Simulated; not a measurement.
# An interface of ZnCu on AlRu

This session takes AlRu and sets out to strain ZnCu to the base's plane, then build the interface, and read its line-up and energy.

Method: DFT r2SCAN, scalar-relativistic, plane waves, PAW.

5 further runs of the same task are left out: 5 set aside as unsound or not needed.

**1. The starting structure**

It takes space group Pm-3m (No. 221, cubic). The conventional cell has a = 2.983 Å, b = 2.983 Å, c = 2.983 Å, α = 90.00°, β = 90.00°, γ = 90.00°. Al (site symmetry m-3m) is surrounded by 8 Ru at 2.58 Å. Ru (site symmetry m-3m) has 8 Al at 2.58 Å in its first shell of neighbours.

Coordinates:

```xyz
2
Lattice="2.9826 0.0000 0.0000 0.0000 2.9826 0.0000 0.0000 0.0000 2.9826" Properties=species:S:1:pos:R:3 pbc="T T T"
Al    0.0000    0.0000    0.0000
Ru    1.4913    1.4913    1.4913
```

It is the result of an earlier relaxation at this level (volume 13.27 Å³/atom; gap on the mesh: none (metal)).

**2. The film's bulk: ZnCu**

Relaxed beforehand at this level: -4978.5649 eV/atom, gap on the mesh none (metal).

```yaml
crystal:
  lattice:
    - [-2.91869, 0.00000, 0.00000]
    - [0.00000, -2.91869, 0.00000]
    - [0.00000, 0.00000, 2.91869]
  atoms:
    - { symbol: Zn, position: [0.00000, 0.00000, 0.00000] }
    - { symbol: Cu, position: [0.50000, 0.50000, 0.50000] }
```

**3. Bulk reference on the slab's mesh**

input.yaml reads:

```yaml
crystal:
  lattice:
    - [2.9826244071, 0.0, 0.0]
    - [0.0, 2.9826244071, 0.0]
    - [0.0, 0.0, 2.9826244071]
  atoms:
    - { symbol: Al, position: [0.0, 0.0, 0.0] }
    - { symbol: Ru, position: [0.5, 0.5, 0.5] }
basis:
  ecutwfc: 500
kpoints:
  mp_grid: { grid: [12, 12, 12] }
hamiltonian:
  xc: r2scan
scf:
  occupations: { method: gaussian, width: 0.1 }
output:
  forces: true
  stress: true
  eigenvalues: true
  write_density: true
  write_potential: true
  elf: true
  volumetric_format: npy
```

Started as:

```sh
dft run input.yaml --threads 4 --pin off --max-ram 10240MiB --backend cpu --events-out ev --progress --plain --runs-dir out
```

What it wrote, shortened:

```text
Warning: RAYON_NUM_THREADS=4 ignored (pool sized by the plan → 4); use --threads N
[...]
Pseudopotentials: kind: paw
Pseudopotential: Al, paw, valence charge 3, recommended cutoff 500 eV (meta_gga), Al.paw
Pseudopotential: Ru, paw, valence charge 16, recommended cutoff 500 eV (meta_gga), Ru.paw
Functional definition: r2SCAN
[...]
Crystal: 2 atoms, lattice volume = 26.534 Å³
Basis set: ecut = 500 eV, 691 PW (Γ), exchange–correlation on 96×96×96 points (64 copies of the dense FFT grid, shifted against one another)
Bands: 14, of which v1, the nominal top of the filled ones, is band 10 counted from 1 (9 counted from 0)
Symmetry: 48 space group operations
Space group: Pm-3m (ITA 221), of the structure as read, at distance tolerance 3.0e-5 Å
[...]
SCF converged after 6 iterations
Free energy (F): -6432.550788 eV
[...]
E sigma→0 (E₀):  -6432.547402 eV
Entropy (-TS):   -0.006773 eV (-3.386 meV/atom)
Fermi energy:    16.120122 eV
[...]
--- Forces (eV/Å), atoms counted from 1 ---
  atom   1  Al     0.00000000     0.00000000    -0.00000000
  atom   2  Ru     0.00000000    -0.00000000     0.00000000
[...]
--- Stress (GPa, compression-positive) ---
       -0.200194      -0.000000       0.000000
       -0.000000      -0.200194       0.000000
        0.000000       0.000000      -0.200194
  P = ⅓ Tr σ = -0.2002 GPa (-2.002 kbar)
--- Band table (eV; the first three rows and the last of 84) ---
  k-point 0: bands = ["-57.7786", "-26.9431", "-26.9431", "-26.9431", "5.9354", "12.4079", "12.4079", "16.3087", "16.3087", "16.3087", "22.7075", "22.7075", "22.7075", "27.6449"]
[...]
```

It took 1 s on 4 threads of Intel Xeon Platinum 8488C (Sapphire Rapids), shared host; peak memory 0.45 GiB.

Bulk reference and slab share their plane, in-plane mesh and smearing. Its energy with the smearing taken to zero: -3216.2737 eV/atom.

(Part 1 of 4 ends here.)
